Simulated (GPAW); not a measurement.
# Mn2Ge (F-43m) in GPAW: reference runs

Reference runs on Mn2Ge: the cell as given.

Program: GPAW 26.7.0. These are calculated values, not measurements. Logs are shortened: lines on timing, memory, paths and dates and some standing lists are left out, and cuts for length are marked. The log counts tension as positive stress, the text compression.

**1. The crystal as given**

Symmetry: F-43m, No. 216, cubic system. Conventional cell: a = 5.462 Å, b = 5.462 Å, c = 5.462 Å, α = 90.00°, β = 90.00°, γ = 90.00°. Ge (site symmetry -43m) has 4 Mn at 2.37 Å as nearest neighbours. Mn (site symmetry -43m) has 4 Mn at 2.37 Å as nearest neighbours. Mn (site symmetry -43m) has 4 Ge at 2.37 Å and 4 Mn at 2.37 Å as nearest neighbours.

The cell comes from a database or a generator and needn't be the stable form of this composition.

**2. Single point, PBE, collinear spin, ferromagnetic start**

File run.py:

```python
from ase import Atoms
from ase.dft.bandgap import bandgap
from ase.io import write
from ase.units import Bohr, GPa
from gpaw import GPAW, PW
from gpaw.elf import elf_from_dft_calculation

atoms = Atoms(['Ge', 'Mn', 'Mn'],
              cell=[[0.0, 2.730959, 2.730959],
                    [2.730959, 0.0, 2.730959],
                    [2.730959, 2.730959, 0.0]],
              scaled_positions=[[0.75, 0.75, 0.75],
                                [0.25, 0.25, 0.25],
                                [0.0, 0.0, 0.0]],
              pbc=True)
atoms.set_initial_magnetic_moments([0.0, 4.0, 4.0])

calc = GPAW(mode=PW(600),
            xc='PBE',
            kpts={'size': (8, 8, 8), 'gamma': True},
            occupations={'name': 'fermi-dirac', 'width': 0.05},
            nbands=32,
            convergence={'density': 1e-05, 'energy': 1e-05},
            maxiter=150,
            txt='gpaw.txt')
atoms.calc = calc
energy = atoms.get_potential_energy()
forces = atoms.get_forces()
stress = atoms.get_stress()
calc.write('gs.gpw')
write('result.traj', atoms)
print(f'Energy: {energy:.6f} eV')
print('Forces (eV/A):')
print(forces.round(4))
print('Stress (GPa):', (stress / GPa).round(3))
print('Moments:', calc.get_magnetic_moments().round(3))
print('Fermi level:', round(calc.get_fermi_level(), 4), 'eV')
print(f'Gap: {bandgap(calc)[0]:.4f} eV, direct: {bandgap(calc, direct=True)[0]:.4f} eV')

# fields on the real-space grid
write('density.cube', atoms, data=calc.get_pseudo_density() * Bohr**3)
write('potential.cube', atoms, data=calc.get_electrostatic_potential())
write('spin.cube', atoms, data=(calc.get_pseudo_density(spin=0) - calc.get_pseudo_density(spin=1)) * Bohr**3)
write('elf.cube', atoms, data=elf_from_dft_calculation(calc).data)
```

Potentials or basis: GPAW PAW data sets (gpaw-data 1.2.1), pw.

Started as:

```bash
$ OMP_NUM_THREADS=1 python run.py
```

gpaw.txt:

```text
__  _  _
 | _ |_)|_||  |
 |__||  | ||/\| - 26.7.0

Input parameters:
  mode=PW(ecut=600.0),
  convergence={'density': 1e-05, 'energy': 1e-05},
  kpts=MonkhorstPack(size=(8, 8, 8), gamma=True),
  maxiter=150,
  nbands=32,
  occupations=Occupations(name='fermi-dirac', width=0.05),
  xc=XC(name='PBE')

Diagonalizing LCAO Hamiltonian
Converting LCAO to pw mode

                    Ge

           Mn

       Mn

Atoms  # Å, Bohr magnetons
|   | symbol |        x |        y |        z |    initial magnetic moments |
|---|--------|----------|----------|----------|-----------------------------|
| 0 |     Ge | 4.096438 | 4.096438 | 4.096438 | ( 0.0000,  0.0000,  0.0000) |
| 1 |     Mn | 1.365479 | 1.365479 | 1.365479 | ( 0.0000,  0.0000,  4.0000) |
| 2 |     Mn | 0.000000 | 0.000000 | 0.000000 | ( 0.0000,  0.0000,  4.0000) |

Unit cell  # Å
| periodic |        x |        y |        z |  lengths |    angles |
|----------|----------|----------|----------|----------|-----------|
|      yes | 0.000000 | 2.730959 | 2.730959 | 3.862159 | 60.000000 |
|      yes | 2.730959 | 0.000000 | 2.730959 | 3.862159 | 60.000000 |
|      yes | 2.730959 | 2.730959 | 0.000000 | 3.862159 | 60.000000 |

Number of symmetries: 24
Symmetry operations  # r_c * U_cc + t_c -> r_c
|    | kind |            matrix            |
|----|------|------------------------------|
|  0 |  E   |  1, 0, 0,  0, 1, 0,  0, 0, 1 |
|  1 |  σ   |  1, 0, 0,  0, 0, 1,  0, 1, 0 |
|  2 |  σ   |  1, 0,-1,  0, 1,-1,  0, 0,-1 |
|  3 |  C3  |  1, 0,-1,  0, 0,-1,  0, 1,-1 |
|  4 |  C3  |  1,-1, 0,  0,-1, 1,  0,-1, 0 |
|  5 |  σ   |  1,-1, 0,  0,-1, 0,  0,-1, 1 |
|  6 |  σ   |  0, 1, 0,  1, 0, 0,  0, 0, 1 |
|  7 |  C3  |  0, 1, 0,  0, 0, 1,  1, 0, 0 |
|  8 |  C2  |  0, 1,-1,  1, 0,-1,  0, 0,-1 |
|  9 |  S4  |  0, 1,-1,  0, 0,-1,  1, 0,-1 |
| 10 |  C3  |  0, 0, 1,  1, 0, 0,  0, 1, 0 |
| 11 |  σ   |  0, 0, 1,  0, 1, 0,  1, 0, 0 |
| 12 |  S4  |  0, 0,-1,  1, 0,-1,  0, 1,-1 |
| 13 |  C3  |  0, 0,-1,  0, 1,-1,  1, 0,-1 |
| 14 |  S4  |  0,-1, 1,  1,-1, 0,  0,-1, 0 |
| 15 |  C2  |  0,-1, 1,  0,-1, 0,  1,-1, 0 |
| 16 |  C3  |  0,-1, 0,  1,-1, 0,  0,-1, 1 |
| 17 |  S4  |  0,-1, 0,  0,-1, 1,  1,-1, 0 |
| 18 |  S4  | -1, 1, 0, -1, 0, 1, -1, 0, 0 |
| 19 |  C3  | -1, 1, 0, -1, 0, 0, -1, 0, 1 |
| 20 |  C3  | -1, 0, 1, -1, 1, 0, -1, 0, 0 |
| 21 |  S4  | -1, 0, 1, -1, 0, 0, -1, 1, 0 |
| 22 |  σ   | -1, 0, 0, -1, 1, 0, -1, 0, 1 |
| 23 |  C2  | -1, 0, 0, -1, 0, 1, -1, 1, 0 |

BZ-sampling:
  Number of BZ points: 512
  Number of IBZ points: 29

  Monkhorst-Pack size: [8, 8, 8]
  Monkhorst-Pack shift: [0.0625, 0.0625, 0.0625]

K-points  # in reciprocal-cell coordinates
|     |                                coordinates |     weight |
|-----|--------------------------------------------|------------|
|   0 | (  0.00000000,   0.00000000,   0.00000000) | 0.00195312 |
|   1 | (  0.12500000,   0.12500000,   0.00000000) | 0.01171875 |
|   2 | (  0.12500000,   0.12500000,   0.12500000) | 0.01562500 |
|   3 | (  0.25000000,   0.12500000,   0.12500000) | 0.02343750 |
|   4 | (  0.25000000,   0.25000000,   0.00000000) | 0.01171875 |
|   5 | (  0.25000000,   0.25000000,   0.12500000) | 0.04687500 |
|   6 | (  0.25000000,   0.25000000,   0.25000000) | 0.01562500 |
|   7 | (  0.37500000,   0.25000000,  -0.37500000) | 0.04687500 |
|   8 | (  0.37500000,   0.25000000,   0.12500000) | 0.04687500 |
|   9 | (  0.37500000,   0.25000000,   0.25000000) | 0.04687500 |
| ... |                                            |            |
|  28 | (  0.50000000,   0.50000000,   0.50000000) | 0.00781250 |

Plane wave coefficients: 1380
Cutoff: 600.0 eV

Spin-components: 2 (collinear spins)
Bands:           32
Projectors:      17
Spin-degeneracy: 1
Datatype:        complex128

Parallelization:
  kpt:    1
  domain: 1
  band:   1

Density:
  Valence electrons: 34.0
  Components: 2
  Grid points: [24 24 24]
  Charge: 0.0  # |e|

Potential:
  Grid points: [24 24 24]

species:
  Ge:
    name:    Germanium
    Z:       32.0
    valence: 4
    core:    28
    charge:  0.0  # [|e|]
    compensation charges:
      type: gauss
      rc: 0.32  # [Å]
      lmax: 2
    cutoffs:
      filter: 1.77  # [Å]
      core: 3.42  # [Å]
    projectors
    | kind |    occ | energy [eV] | rcut [Å] |
    |------|--------|-------------|----------|
    |   4s |  2.000 |     -11.726 |    1.005 |
    |   4p |  2.000 |      -3.896 |    1.005 |
    |    s |        |      15.485 |    1.005 |
    |    p |        |      23.315 |    1.005 |
    |    d |        |       0.000 |    1.005 |

    Using partial waves for Ge as LCAO basis

  Mn:
    name:    Manganese
    Z:       25.0
    valence: 15
    core:    10
    charge:  0.0  # [|e|]
    compensation charges:
      type: gauss
      rc: 0.38  # [Å]
      lmax: 2
    cutoffs:
      filter: 2.14  # [Å]
      core: 0.86  # [Å]
    projectors
    | kind |    occ | energy [eV] | rcut [Å] |
    |------|--------|-------------|----------|
    |   3s |  2.000 |     -85.859 |    1.275 |
    |   4s |  2.000 |      -5.106 |    1.275 |
    |   3p |  6.000 |     -54.597 |    1.281 |
    |   4p |  0.000 |      -1.371 |    1.281 |
    |   3d |  5.000 |      -6.771 |    1.138 |
    |    d |        |      20.441 |    1.138 |

    Using partial waves for Mn as LCAO basis

Reference energy: -120125.813998  # eV

eigensolver:
  PPCG
  Converge bands: occupied
  niter=2

density mixing:
  MSR1-Mixer
  Pratt-step length: 0.05
  Maximum mixing coefficient: 0.75
  Old densities: 10
  SVD Regularization: 0.005
  Good broyden scale: 1.0
  Trust region scale: 1.0
  Backstep threshold: 4.0
  History deletion threshold: 6.0
  Fourier metric: weight=20.0, sigma=0.015

occupation numbers:
  Fermi-Dirac:
    width: 0.0500  # eV

poisson solver:
  ecut: 4800.0  # eV

xc functional:
  name: PBE with 2 nearest neighbor stencil

convergence criteria:
- Maximum integral of absolute [dens]ity change: 1e-05 electrons / valence electron
- Maximum [total energy] change in last 3 cyles: 1e-05 eV / valence electron
- Maximum integral of absolute [eigenst]ate change: 4e-08 eV^2 / valence electron
maximum number of iterations: 150

SCF iterations
|iter     | |      energy | eigst |  dens |  magmom |
|---------|-|-------------|-------|-------|---------|
|iter:   1| |  -21.633575 | +0.19 |       |  +8.0164|
|iter:   2| |  -21.462312 | -2.36 | -0.88 |  +7.8824|
|iter:   3| |  -22.533455 | -2.14 | -0.93 |  +6.8833|
|iter:   4| |  -22.835253 | -1.66 | -0.77 |  +5.5657|
|iter:   5| |  -23.959498 | -1.71 | -0.96 |  +2.0228|
|iter:   6| |  -23.887305 | -2.19 | -0.93 |  +1.4896|
|iter:   7| |  -23.341442 | -2.35 | -1.08 |  +1.9116|
|iter:   8| |  -23.453885 | -3.11 | -1.56 |  +0.7582|
|iter:   9| |  -23.538187 | -2.85 | -1.74 |  +0.0107|
|iter:  10| |  -23.548465 | -3.77 | -1.99 |  +0.1662|
|iter:  11| |  -23.558466 | -3.69 | -2.30 |  -0.0491|
[... 10 lines left out ...]
|iter:  22| |  -23.540697 | -4.68 | -2.28 |  +0.1529|
|iter:  23| |  -23.545933 | -4.57 | -2.39 |  +0.1714|
|iter:  24| |  -23.552922 | -4.49 | -2.46 |  +0.1100|
|iter:  25| |  -23.545412 | -4.62 | -2.24 |  +0.1455|
|iter:  26| |  -23.542382 | -4.64 | -2.42 |  +0.1551|
|iter:  27| |  -23.543848 | -4.47 | -2.58 |  +0.1599|
|iter:  28| |  -23.546451 | -4.31 | -2.77 |  +0.1144|
|iter:  29| |  -23.547141 | -5.03 | -2.86 |  +0.0564|
|iter:  30| |  -23.547712 | -4.89 | -2.88 |  +0.0264|
|iter:  31| |  -23.547688 | -5.29 | -3.04 |  -0.0042|
|iter:  32| |  -23.547629c| -5.60 | -3.11 |  -0.0154|
|iter:  33| |  -23.547651c| -6.21 | -3.60 |  +0.0002|
|iter:  34| |  -23.547653c| -7.36 | -4.11 |  +0.0018|
|iter:  35| |  -23.547653c| -7.37 | -4.39 |  -0.0001|
|iter:  36| |  -23.547653c| -8.11c| -4.97 |  +0.0002|
|iter:  37| |  -23.547653c| -8.61c| -5.52c|  +0.0000|

Converged in 37 steps
Energy contributions relative to reference atoms: (reference = -120125.813998)

Energy contributions:
  Kinetic:          12.749786
  Coulomb:         -11.315876
  Zero:              0.458289
  External:          0.000000
  Xc:              -25.431445
  Entropy:          -0.016815
  Spinorbit:         0.000000
  ----------------------------
  Free energy:     -23.556061
  Extrapolated:    -23.547653

dipole moment: (-11.847324, -11.847324, -11.847324)  # |e|*Ang

Total magnetic moment: (0.000000, 0.000000, 0.000042)

Local magnetic moments
|        x |        y |         z |
|----------|----------|-----------|
| 0.000000 | 0.000000 | -0.000003 |  # Ge   0
| 0.000000 | 0.000000 |  0.000006 |  # Mn   1
| 0.000000 | 0.000000 |  0.000034 |  # Mn   2

Fermi level: 8.894
Eigenvalues  # (at kpt = [0.000, 0.000, 0.000])
| band index |      eig [eV] | occ [0-1] |      eig [eV] | occ [0-1] |
|------------|---------------|-----------|---------------|-----------|
|          0 |       -70.245 |     1.000 |       -70.245 |     1.000 |
|        ... |               |           |               |           |
|          9 |         6.262 |     1.000 |         6.262 |     1.000 |
|         10 |         6.262 |     1.000 |         6.262 |     1.000 |
|         11 |         6.262 |     1.000 |         6.262 |     1.000 |
|         12 |         6.648 |     1.000 |         6.648 |     1.000 |
|         13 |         6.648 |     1.000 |         6.648 |     1.000 |
|         14 |         7.854 |     1.000 |         7.854 |     1.000 |
[... 8 lines left out ...]
|         23 |        17.872 |     0.000 |        17.872 |     0.000 |
|         24 |        17.872 |     0.000 |        17.872 |     0.000 |
|        ... |               |           |               |           |
|         31 |        23.421 |     0.000 |        23.421 |     0.000 |

No gap
No difference between direct/indirect transitions

Forces  # eV/Ang
|        x |        y |        z |
|----------|----------|----------|
|  0.00000 | -0.00000 | -0.00000 |  # Ge   0
|  0.00000 | -0.00000 | -0.00000 |  # Mn   1
| -0.00000 |  0.00000 | -0.00000 |  # Mn   2

Stress tensor  # eV/Ang^3
|         x |         y |         z |
|-----------|-----------|-----------|
| -0.003053 | -0.000000 | -0.000000 |
| -0.000000 | -0.003053 | -0.000000 |
| -0.000000 | -0.000000 | -0.003053 |

# Writing to gs.gpw (mode='')
```

Wall time 3.1 min (1 thread of Arm Neoverse V2, shared host); peak memory 0.21 GiB.

Results:

| Quantity | Value |
| --- | --- |
| Free energy | -23.5561 eV |
| Pressure | 0.5 GPa |
| Band gap on the k mesh | none (metal or under the smearing width) |
| Net moment | 0.00 μB per cell |

Caveat: the starting moments collapsed, and a magnetic state may lie lower.
